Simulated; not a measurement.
# Ti5Te4: one candidate structure, part 2 of 2

Where does Ti5Te4 go from the start given, structure reported for this formula (I4/m, No. 87)?

DFT PBE, scalar-relativistic, plane waves, PAW. Earlier steps stand in the parts before.

### 3 Relaxing cell and atoms

File input.yaml:

```yaml
crystal:
  lattice:
    - [-5.082, 5.082, 1.886]
    - [5.082, -5.082, 1.886]
    - [5.082, 5.082, -1.886]
  atoms:
    - { symbol: Ti, position: [0.0, 0.0, 0.0] }
    - { symbol: Ti, position: [0.6248, 0.3144, 0.9392] }
    - { symbol: Ti, position: [0.6856, 0.6248, 0.3104] }
    - { symbol: Ti, position: [0.3752, 0.6856, 0.0608] }
    - { symbol: Ti, position: [0.3144, 0.3752, 0.6896] }
    - { symbol: Te, position: [0.7203, 0.0589, 0.7792] }
    - { symbol: Te, position: [0.9411, 0.7203, 0.6614] }
    - { symbol: Te, position: [0.2797, 0.9411, 0.2208] }
    - { symbol: Te, position: [0.0589, 0.2797, 0.3386] }
basis:
  ecutwfc: 420
kpoints:
  mp_grid: { grid: [10, 10, 10] }
hamiltonian:
  xc: pbe
scf:
  occupations: { method: gaussian, width: 0.1 }
output:
  forces: true
  stress: true
  eigenvalues: true
relax:
  adjacent_minimum: "off"
  f_tol: 0.01
  max_steps: 80
  cell: { stress_tol: 0.05 }
```

Launch:

```console
dft run input.yaml --threads 4 --pin off --max-ram 10240MiB --backend cpu --events-out ev --progress --plain --runs-dir out
```

What it wrote:

```text
Warning: RAYON_NUM_THREADS=4 ignored (pool sized by the plan → 4); use --threads N
Engine: dft, x86_64-unknown-linux-gnu
Pseudopotentials: kind: paw
Pseudopotential: Ti, paw, valence charge 12, recommended cutoff 420 eV (normal), Ti.paw
Pseudopotential: Te, paw, valence charge 16, recommended cutoff 420 eV (normal), Te.paw
Functional definition: PBE
  parameter kappa = 0.804
  parameter beta = 0.06672455060314922
  exchange = pbe_x(kappa = kappa, mu = beta*pi^2/3)
  correlation = pbe_c(beta = beta)
Crystal: 9 atoms, lattice volume = 194.837 Å³
Basis set: ecut = 420 eV, 3815 PW (Γ), exchange–correlation on 100×100×100 points (8 copies of the dense FFT grid, shifted against one another)
Bands: 75, of which v1, the nominal top of the filled ones, is band 62 counted from 1 (61 counted from 0)
Symmetry: 8 space group operations
Space group: I4/m (ITA 87), of the structure as read, at distance tolerance 5.8e-5 Å
k-points: 144 of 1000
Non-local potential: Ti, projectors of the file, l = 0: 3, l = 1: 2, l = 2: 3, l = 3: 1
Non-local potential: Te, projectors of the file, l = 0: 2, l = 1: 2, l = 2: 2, l = 3: 2
PAW form: soft (Blöchl's): semilocal exchange-correlation on the pseudo side does not see the compensation charge
PAW one-centre angular grid: Ti, 590 points (default); XC on 64 Gauss nodes
PAW one-centre angular grid: Te, 590 points (default); XC on 64 Gauss nodes
Initial density: superposition of atomic densities (neutral atoms: chi_scale 0, normalization atom), corrected by the library's trained network
Initial wavefunctions: pseudopotential atomic-orbital guess
Functional: x = pbe(κ = 0.804, μ = 0.2195149727645171), c = pbe(β = 0.06672455060314922)
SCF iter   1: F=—  HF=-40424.362402 eV  |F-HF|=—  |Δ(HF+E_count)|=         —  Δρ=3.58e-3  dr2=1.49e-2  ethr=1.77e-3  ⟨swp⟩=6.6  Hψ=42491  notcnv=0
preconditioner: auto → LDOS  [metal: Δε(μ)=0.001 eV  Ē_g=5.832 eV  σ=0.100 eV  W_gap=0.01  n_scr=56 (ndim 8)  ℏωp=17.6 eV  f_vac=0.020  D(μ)=6.70/eV (n_scr^D=56)  β→1.0]
SCF iter   2: F=—  HF=-40424.360401 eV  |F-HF|=—  |Δ(HF+E_count)|=   2.00e-3  Δρ=1.74e-3  dr2=6.36e-3  ethr=1.20e-5  ⟨swp⟩=2.5  Hψ=22040  notcnv=0
SCF iter   3: F=—  HF=-40424.359110 eV  |F-HF|=—  |Δ(HF+E_count)|=   1.29e-3  Δρ=3.04e-4  dr2=2.05e-4  ethr=5.13e-6  ⟨swp⟩=2.0  Hψ=18357  notcnv=0
SCF iter   4: F=—  HF=-40424.359111 eV  |F-HF|=—  |Δ(HF+E_count)|=   8.98e-7  Δρ=1.31e-4  dr2=4.44e-5  ethr=1.65e-7  ⟨swp⟩=2.0  Hψ=18231  notcnv=0
SCF iter   5: F=—  HF=-40424.358868 eV  |F-HF|=—  |Δ(HF+E_count)|=   2.42e-4  Δρ=3.13e-5  dr2=1.92e-6  ethr=3.58e-8  ⟨swp⟩=2.0  Hψ=18196  notcnv=0
SCF iter   6: F=—  HF=-40424.358869 eV  |F-HF|=—  |Δ(HF+E_count)|=   1.44e-7  Δρ=9.17e-6  dr2=2.06e-7  ethr=1.55e-9  ⟨swp⟩=2.9  Hψ=18968  notcnv=0
SCF iter   7: F=-40424.358869 eV  HF=-40424.358869 eV  |F-HF|=4.00e-10  |Δ(HF+E_count)|=  5.09e-11  Δρ=2.40e-6  dr2=9.10e-9  ethr=8.06e-11  ⟨swp⟩=9.4  Hψ=43676  notcnv=0
SCF 1 converged in 7 iterations: F = -40424.358869 eV  dr2 = 9.10e-9
relax step   1: F+E_penalty+E_count = -40424.35886852 eV  Δ(F+E_penalty+E_count) = +0.000e0 eV  max|allowed force component| = 2.018e-1 eV/Å  Δτ_max = 0.0000 Å  P = +0.268 GPa  Ω = 194.837 Å³  (7 SCF iters, dr2 threshold 1.00e-7 eV, accepted)
Crystal: 9 atoms, lattice volume = 196.517 Å³
Basis set: ecut = 420 eV, 3863 PW (Γ), exchange–correlation on 100×100×100 points (8 copies of the dense FFT grid, shifted against one another)
Initial density: handed on by an earlier stage of this run
Initial wavefunctions: those handed on with the density
iter 1 solved again at ethr=7.17e-5 eV; its pass at ethr=3.10e-3 eV (dr2=8.89e-2 eV) is discarded
SCF iter   1: F=—  HF=-40424.371474 eV  |F-HF|=—  |Δ(HF+E_count)|=         —  Δρ=4.67e-3  dr2=8.92e-2  ethr=7.17e-5  ⟨swp⟩=1.0  Hψ=59574  notcnv=0
preconditioner: auto → LDOS  [metal: Δε(μ)=0.002 eV  Ē_g=5.842 eV  σ=0.100 eV  W_gap=0.01  n_scr=56 (ndim 8)  ℏωp=17.6 eV  f_vac=0.024  D(μ)=7.16/eV (n_scr^D=56)  β→1.0]
SCF iter   2: F=—  HF=-40424.361266 eV  |F-HF|=—  |Δ(HF+E_count)|=   1.02e-2  Δρ=3.58e-3  dr2=5.24e-2  ethr=7.17e-5  ⟨swp⟩=2.1  Hψ=20983  notcnv=0  defer=1
SCF iter   3: F=—  HF=-40424.347801 eV  |F-HF|=—  |Δ(HF+E_count)|=   1.35e-2  Δρ=7.10e-4  dr2=1.52e-3  ethr=4.23e-5  ⟨swp⟩=2.0  Hψ=19054  notcnv=0  defer=1
SCF iter   4: F=—  HF=-40424.347431 eV  |F-HF|=—  |Δ(HF+E_count)|=   3.69e-4  Δρ=1.62e-4  dr2=4.35e-5  ethr=1.22e-6  ⟨swp⟩=2.0  Hψ=18966  notcnv=0  defer=1
SCF iter   5: F=—  HF=-40424.347236 eV  |F-HF|=—  |Δ(HF+E_count)|=   1.95e-4  Δρ=5.86e-5  dr2=7.52e-6  ethr=3.51e-8  ⟨swp⟩=2.0  Hψ=19112  notcnv=0  defer=1
SCF iter   6: F=-40424.347236 eV  HF=-40424.347235 eV  |F-HF|=5.85e-8  |Δ(HF+E_count)|=   4.80e-7  Δρ=1.42e-5  dr2=2.76e-7  ethr=7.26e-10  ⟨swp⟩=5.2  Hψ=49157  notcnv=0
SCF 2 converged in 6 iterations: F = -40424.347236 eV  dr2 = 2.76e-7
relax step   2: F+E_penalty+E_count = -40424.34723551 eV  Δ(F+E_penalty+E_count) = +1.163e-2 eV  max|allowed force component| = 2.776e-1 eV/Å  Δτ_max = 0.0540 Å  P = -0.342 GPa  Ω = 196.517 Å³  energy of the carried Pulay correction = -2.590e-4 eV  (6 SCF iters, dr2 threshold 9.00e-7 eV, rejected (line search))
Crystal: 9 atoms, lattice volume = 195.125 Å³
Basis set: ecut = 420 eV, 3847 PW (Γ), exchange–correlation on 100×100×100 points (8 copies of the dense FFT grid, shifted against one another)
iter 1 solved again at ethr=4.00e-5 eV; its pass at ethr=3.10e-3 eV (dr2=4.96e-2 eV) is discarded
SCF iter   1: F=—  HF=-40424.391383 eV  |F-HF|=—  |Δ(HF+E_count)|=         —  Δρ=3.16e-3  dr2=5.00e-2  ethr=4.00e-5  ⟨swp⟩=1.0  Hψ=50981  notcnv=0
preconditioner: auto → LDOS  [metal: Δε(μ)=0.001 eV  Ē_g=5.818 eV  σ=0.100 eV  W_gap=0.01  n_scr=56 (ndim 8)  ℏωp=17.6 eV  f_vac=0.021  D(μ)=6.68/eV (n_scr^D=48)  β→1.0]
SCF iter   2: F=—  HF=-40424.387327 eV  |F-HF|=—  |Δ(HF+E_count)|=   4.06e-3  Δρ=2.60e-3  dr2=3.24e-2  ethr=4.00e-5  ⟨swp⟩=2.1  Hψ=20257  notcnv=0
SCF iter   3: F=—  HF=-40424.379554 eV  |F-HF|=—  |Δ(HF+E_count)|=   7.77e-3  Δρ=4.60e-4  dr2=6.48e-4  ethr=2.61e-5  ⟨swp⟩=2.0  Hψ=19035  notcnv=0
SCF iter   4: F=—  HF=-40424.379402 eV  |F-HF|=—  |Δ(HF+E_count)|=   1.53e-4  Δρ=1.08e-4  dr2=1.76e-5  ethr=5.22e-7  ⟨swp⟩=2.0  Hψ=19021  notcnv=0
SCF iter   5: F=—  HF=-40424.379330 eV  |F-HF|=—  |Δ(HF+E_count)|=   7.20e-5  Δρ=3.75e-5  dr2=2.76e-6  ethr=1.42e-8  ⟨swp⟩=2.0  Hψ=19116  notcnv=0
SCF iter   6: F=—  HF=-40424.379201 eV  |F-HF|=—  |Δ(HF+E_count)|=   1.29e-4  Δρ=9.14e-6  dr2=1.12e-7  ethr=2.22e-9  ⟨swp⟩=2.0  Hψ=19041  notcnv=0
SCF iter   7: F=—  HF=-40424.379201 eV  |F-HF|=—  |Δ(HF+E_count)|=   5.50e-8  Δρ=2.53e-6  dr2=7.07e-9  ethr=9.00e-11  ⟨swp⟩=2.0  Hψ=19075  notcnv=0
SCF iter   8: F=—  HF=-40424.379201 eV  |F-HF|=—  |Δ(HF+E_count)|=   4.84e-9  Δρ=4.97e-7  dr2=3.25e-10  ethr=5.70e-12  ⟨swp⟩=2.2  Hψ=16948  notcnv=0
SCF iter   9: F=-40424.379201 eV  HF=-40424.379201 eV  |F-HF|=7.28e-12  |Δ(HF+E_count)|=  1.38e-10  Δρ=1.08e-7  dr2=1.15e-11  ethr=1.00e-12  ⟨swp⟩=6.1  Hψ=38779  notcnv=0
SCF 3 converged in 9 iterations: F = -40424.379201 eV  dr2 = 1.15e-11
relax step   3: F+E_penalty+E_count = -40424.37920088 eV  Δ(F+E_penalty+E_count) = -2.033e-2 eV  max|allowed force component| = 2.081e-2 eV/Å  Δτ_max = 0.0165 Å  P = -0.006 GPa  Ω = 195.125 Å³  energy of the carried Pulay correction = -4.459e-5 eV  (9 SCF iters, accepted)
[... 11 lines left out ...]
relax step   4: F+E_penalty+E_count = -40424.37944021 eV  Δ(F+E_penalty+E_count) = -2.393e-4 eV  max|allowed force component| = 1.484e-2 eV/Å  Δτ_max = 0.0087 Å  P = -0.061 GPa  Ω = 195.580 Å³  energy of the carried Pulay correction = -1.148e-4 eV  (6 SCF iters, dr2 threshold 5.90e-8 eV, accepted)
[... 10 lines left out ...]
relax step   5: F+E_penalty+E_count = -40424.37969546 eV  Δ(F+E_penalty+E_count) = -2.553e-4 eV  max|allowed force component| = 3.361e-3 eV/Å  Δτ_max = 0.0051 Å  P = -0.017 GPa  Ω = 195.289 Å³  energy of the carried Pulay correction = -6.984e-5 eV  (6 SCF iters, dr2 threshold 1.38e-8 eV, accepted)
Initial wavefunctions: pseudopotential atomic-orbital guess (no wavefunctions were taken with the density)
iter 1 solved again at ethr=3.09e-7 eV; its pass at ethr=3.10e-3 eV (dr2=3.83e-4 eV) is discarded
SCF iter   1: F=—  HF=-40424.379644 eV  |F-HF|=—  |Δ(HF+E_count)|=         —  Δρ=1.31e-4  dr2=7.33e-7  ethr=3.09e-7  ⟨swp⟩=4.0  Hψ=66896  notcnv=0
preconditioner: auto → LDOS  [metal: Δε(μ)=0.002 eV  Ē_g=5.834 eV  σ=0.100 eV  W_gap=0.01  n_scr=56 (ndim 8)  ℏωp=17.6 eV  f_vac=0.022  D(μ)=6.81/eV (n_scr^D=56)  β→1.0]
SCF iter   2: F=—  HF=-40424.379754 eV  |F-HF|=—  |Δ(HF+E_count)|=   1.11e-4  Δρ=2.65e-6  dr2=2.15e-8  ethr=5.91e-10  ⟨swp⟩=3.3  Hψ=19624  notcnv=0
SCF iter   3: F=—  HF=-40424.379754 eV  |F-HF|=—  |Δ(HF+E_count)|=   2.18e-9  Δρ=1.26e-6  dr2=4.38e-9  ethr=1.73e-11  ⟨swp⟩=2.9  Hψ=21483  notcnv=0
SCF iter   4: F=—  HF=-40424.379754 eV  |F-HF|=—  |Δ(HF+E_count)|=  7.49e-10  Δρ=3.26e-7  dr2=2.53e-10  ethr=3.53e-12  ⟨swp⟩=2.0  Hψ=19042  notcnv=0
SCF iter   5: F=-40424.379754 eV  HF=-40424.379754 eV  |F-HF|=1.46e-11  |Δ(HF+E_count)|=  2.91e-11  Δρ=8.87e-8  dr2=1.33e-11  ethr=1.00e-12  ⟨swp⟩=7.0  Hψ=40181  notcnv=0
SCF 6 converged in 5 iterations: F = -40424.379754 eV  dr2 = 1.33e-11
relax step   6: F+E_penalty+E_count = -40424.37975433 eV  Δ(F+E_penalty+E_count) = -5.887e-5 eV  max|allowed force component| = 3.363e-3 eV/Å  Δτ_max = 0.0000 Å  P = -0.017 GPa  Ω = 195.289 Å³  stress off target by 1.79e-2 GPa  SCF on the basis re-selected at this cell (its energy is not comparable with the rows above)  (5 SCF iters)
basis re-selected at this cell: Δ(F+E_penalty+E_count) = -5.887e-5 eV, ΔP = -0.000 GPa vs the last step (what re-selecting the basis moved, of the pressure what is left beyond the Pulay correction that the steps carried, after the strain that the cell walked since its last selection, with what the two solves' SCF thresholds leave and, on support functions, any second-order correction that the steps lacked; it is no measure of the basis error at this ecutwfc). This SCF's stress stands 1.79e-2 GPa from its target on what of the cell is left free (relax.cell.stress_tol is 5.00e-2 GPa) and its largest allowed force component is 3.36e-3 eV/Å (relax.f_tol is 1.00e-2 eV/Å): within both
SCF converged after 5 iterations
Free energy (F): -40424.379754 eV
Harris-Foulkes:  -40424.379754 eV  (|F-HF|=1.46e-11)
Internal energy: -40424.345724 eV  (E = F + TS)
E sigma→0 (E₀):  -40424.362739 eV
Entropy (-TS):   -0.034030 eV (-3.781 meV/atom)
Fermi energy:    12.849217 eV
--- Per-component energies (eV) ---
  E_band       = -1658.693175
  E_kinetic    = 2092.748758
  E_local      = -9123.341838  (includes V_loc(G=0)·N_el)
  E_nonlocal   = -1193.225747
  E_hartree    = 4990.495911
  E_xc         = -988.850878
  E_vxc        = -1032.702664  (∫ρ·V_xc dr)
  E_paw        = -23893.424891  (= ΣΔE_a)
  E_vpaw       = -2383.163393  (= ΣTr[D̂ρ^β])
  E_aug_tail   = -0.000105  (compensation charges beyond the density's cutoff)
  E_ewald      = -12308.746931
  E_smearing   = -0.034030  (= −TS)
  E_closure    = -0.000000  (closes the sum)
  Σ components = -40424.379754   (vs F -40424.379754, Δ=0.00e0)
--- Forces (eV/Å), atoms counted from 1 ---
  atom   1  Ti    -0.00000000     0.00000000     0.00000000
  atom   2  Ti    -0.00040077    -0.00195404     0.00000000
  atom   3  Ti    -0.00195404     0.00040077     0.00000000
  atom   4  Ti     0.00040077     0.00195404     0.00000000
  atom   5  Ti     0.00195404    -0.00040077     0.00000000
  atom   6  Te     0.00336265    -0.00319983     0.00000000
  atom   7  Te    -0.00319983    -0.00336265     0.00000000
  atom   8  Te    -0.00336265     0.00319983     0.00000000
  atom   9  Te     0.00319983     0.00336265    -0.00000000
  max |Σ_I F_I| component: 8.67e-19 eV/Å
--- Stress (GPa, compression-positive) ---
       -0.017913       0.000000       0.000000
       -0.000000      -0.017913       0.000000
        0.000000       0.000000      -0.015449
  P = ⅓ Tr σ = -0.0171 GPa (-0.171 kbar)
--- Band table (eV; the first three rows and the last of 144) ---
  k-point 0: bands = ["-44.1559", "-44.1428", "-44.1428", "-44.1420", "-43.6784", "-24.4456", "-24.4431", "-24.4431", "-24.4411", "-24.4391", "-24.4381", "-24.4372", "-24.4372", "-24.4370", "-24.4354", "-24.4354", "-24.4348", "-24.4344", "-24.4344", "-24.4334", "-24.4329", "-24.4170", "-24.4150", "-24.4150", "-24.4143", "-20.5756", "-20.5363", "-20.5363", "-20.4951", "-20.4803", "-20.4710", "-20.4710", "-20.4477", "-20.3558", "-20.3311", "-20.3311", "-20.2884", "-19.9677", "-19.9677", "-19.8581", "-0.3100", "0.7691", "0.7691", "1.2964", "6.6456", "7.0978", "7.6632", "7.6632", "9.7799", "9.9140", "10.3639", "10.5743", "10.5743", "10.7331", "10.7331", "10.8356", "11.7543", "12.2005", "12.2005", "12.2979", "12.3299", "12.6275", "12.6275", "13.1443", "13.5740", "14.2130", "14.2993", "14.4270", "14.4386", "14.4386", "14.5020", "14.5282", "14.5282", "14.8619", "14.9932"]
  k-point 1: bands = ["-44.1558", "-44.1437", "-44.1428", "-44.1412", "-43.6784", "-24.4456", "-24.4431", "-24.4430", "-24.4411", "-24.4393", "-24.4385", "-24.4372", "-24.4370", "-24.4370", "-24.4355", "-24.4353", "-24.4350", "-24.4344", "-24.4344", "-24.4332", "-24.4328", "-24.4170", "-24.4152", "-24.4150", "-24.4142", "-20.5754", "-20.5373", "-20.5361", "-20.4946", "-20.4821", "-20.4710", "-20.4690", "-20.4480", "-20.3558", "-20.3329", "-20.3310", "-20.2863", "-19.9681", "-19.9677", "-19.8581", "-0.2900", "0.7310", "0.7809", "1.2885", "6.6690", "7.1271", "7.6216", "7.7484", "9.7930", "9.9273", "10.2895", "10.5054", "10.5566", "10.5851", "10.7486", "10.9683", "11.7291", "12.1147", "12.1691", "12.3399", "12.4444", "12.6202", "12.6630", "13.1616", "13.5648", "14.1330", "14.1773", "14.2032", "14.4776", "14.4778", "14.4984", "14.5539", "14.8053", "14.8653", "14.9747"]
  k-point 2: bands = ["-44.1553", "-44.1450", "-44.1428", "-44.1403", "-43.6784", "-24.4457", "-24.4432", "-24.4428", "-24.4411", "-24.4398", "-24.4391", "-24.4372", "-24.4369", "-24.4368", "-24.4358", "-24.4352", "-24.4350", "-24.4344", "-24.4342", "-24.4327", "-24.4324", "-24.4170", "-24.4154", "-24.4149", "-24.4140", "-20.5748", "-20.5397", "-20.5355", "-20.4932", "-20.4852", "-20.4710", "-20.4651", "-20.4486", "-20.3556", "-20.3371", "-20.3307", "-20.2813", "-19.9693", "-19.9677", "-19.8581", "-0.2312", "0.6275", "0.8150", "1.2622", "6.7171", "7.2588", "7.5115", "7.9662", "9.7760", "9.9662", "10.0483", "10.2820", "10.5061", "10.6148", "10.7502", "11.0336", "11.6674", "12.0490", "12.1219", "12.3985", "12.6013", "12.6114", "12.7550", "13.2195", "13.5448", "13.8980", "13.9852", "14.0483", "14.4819", "14.5254", "14.5696", "14.5943", "14.8413", "14.9394", "15.1080"]
  k-point 143: bands = ["-44.1509", "-44.1477", "-44.1477", "-44.1371", "-43.6784", "-24.4444", "-24.4444", "-24.4438", "-24.4406", "-24.4403", "-24.4402", "-24.4399", "-24.4399", "-24.4358", "-24.4356", "-24.4356", "-24.4339", "-24.4333", "-24.4318", "-24.4318", "-24.4308", "-24.4168", "-24.4160", "-24.4160", "-24.4126", "-20.5694", "-20.5442", "-20.5442", "-20.4972", "-20.4865", "-20.4608", "-20.4558", "-20.4558", "-20.3536", "-20.3536", "-20.3303", "-20.2584", "-19.9725", "-19.9725", "-19.8585", "0.4710", "0.4710", "0.4831", "0.7733", "7.5770", "7.8819", "8.2996", "8.2996", "8.9383", "9.2032", "9.2032", "10.0552", "10.3649", "10.4764", "10.4764", "10.9545", "11.1245", "12.3054", "12.4677", "12.4677", "12.4766", "12.8390", "13.1947", "13.1947", "13.5460", "13.5460", "13.5727", "13.7033", "13.9932", "14.4930", "14.5680", "14.6445", "14.6445", "14.8050", "15.2793"]
--- Relaxed structure (5 steps of the walk, 4 accepted, 1 SCFs on fresh bases) ---
  F+E_penalty+E_count = -40424.37975433 eV   max|allowed force component| = 3.363e-3 eV/Å   (the final SCF, on the basis selected at the relaxed cell)
  cell:  # Å, volume = 195.2886 Å³
    - [-5.113639873329765, 5.113639873329765, 1.8670528240009405]
    - [5.113639873329765, -5.113639873329765, 1.8670528240009405]
    - [5.113639873329765, 5.113639873329765, -1.8670528240009405]
  atoms:
    - { symbol: Ti, position: [3.7927401197621455e-20, 1.2074543740648999e-19, 1.5867283860411157e-19] }
    - { symbol: Ti, position: [0.62318338425361, 0.3135242613149069, 0.9367076455685167] }
    - { symbol: Ti, position: [0.6864757386850932, 0.62318338425361, 0.3096591229387031] }
    - { symbol: Ti, position: [0.37681661574639, 0.6864757386850932, 0.06329235443148325] }
    - { symbol: Ti, position: [0.31352426131490674, 0.3768166157463899, 0.6903408770612968] }
    - { symbol: Te, position: [0.7206951920294091, 0.05795827474907579, 0.7786534667784849] }
    - { symbol: Te, position: [0.9420417252509243, 0.7206951920294092, 0.6627369172803333] }
    - { symbol: Te, position: [0.2793048079705909, 0.9420417252509243, 0.22134653322151523] }
    - { symbol: Te, position: [0.05795827474907579, 0.2793048079705909, 0.33726308271966665] }
```

Run time: 2.3 min. Hardware: 4 threads of Intel Xeon 6975P-C (Granite Rapids), shared host; peak memory 1.8 GiB.

Step by step:

| step | E - E(step 1) (eV/cell) | largest force component (eV/Å) | pressure (GPa) | volume (Å³) |
| --- | --- | --- | --- | --- |
| 1 | 0.0000 | 0.2018 | 0.27 | 194.84 |
| 2 | 0.0116 | 0.2776 | -0.34 | 196.52 |
| 3 | -0.0203 | 0.0208 | -0.01 | 195.13 |
| 4 | -0.0206 | 0.0148 | -0.06 | 195.58 |
| 5 | -0.0208 | 0.0034 | -0.02 | 195.29 |
| 6 | -0.0209 | 0.0034 | -0.02 | 195.29 |

Step 1 is the start. Step 6 repeats the geometry before it on a plane-wave basis chosen anew for that cell, so its energy need not be comparable with the rows above. Step 2 was tried and not accepted.

Lengths and angles in the start's conventional setting:

|  | before | after | change |
| --- | --- | --- | --- |
| a (Å) | 10.164 | 10.227 | +0.6 % |
| b (Å) | 10.164 | 10.227 | +0.6 % |
| c (Å) | 3.772 | 3.734 | -1.0 % |
| volume (Å³/atom) | 21.65 | 21.70 | +0.2 % |
| shortest distance (Å) | 2.772 | 2.786 | +0.5 % |
| space group (0.01 Å) | I4/m | I4/m | same |

The run keeps the 8 symmetry operations of the start, so it could not have lowered the symmetry.

### 4 Results

What follows sums up all 2 parts. Changes of volume or cell count from the first structure of part 1.

Formation energies count from the elements, computed with the same settings in runs not shown here.

| quantity | value |
| --- | --- |
| cell (conventional) | a = 10.227 Å, b = 10.227 Å, c = 3.734 Å, α = 90.00°, β = 90.00°, γ = 90.00° |
| space group | I4/m (No. 87) |
| volume | 21.70 Å³/atom |
| gap on the mesh | none (metal) |
| formation energy from the elements | -0.688 eV/atom |

The space group stayed I4/m, and from the first guess the volume went from 21.65 to 21.70 Å³/atom. With -0.69 eV/atom it lies under the elements, which doesn't yet make it stable against other compounds of them. Spin-orbit coupling is left out for Te.
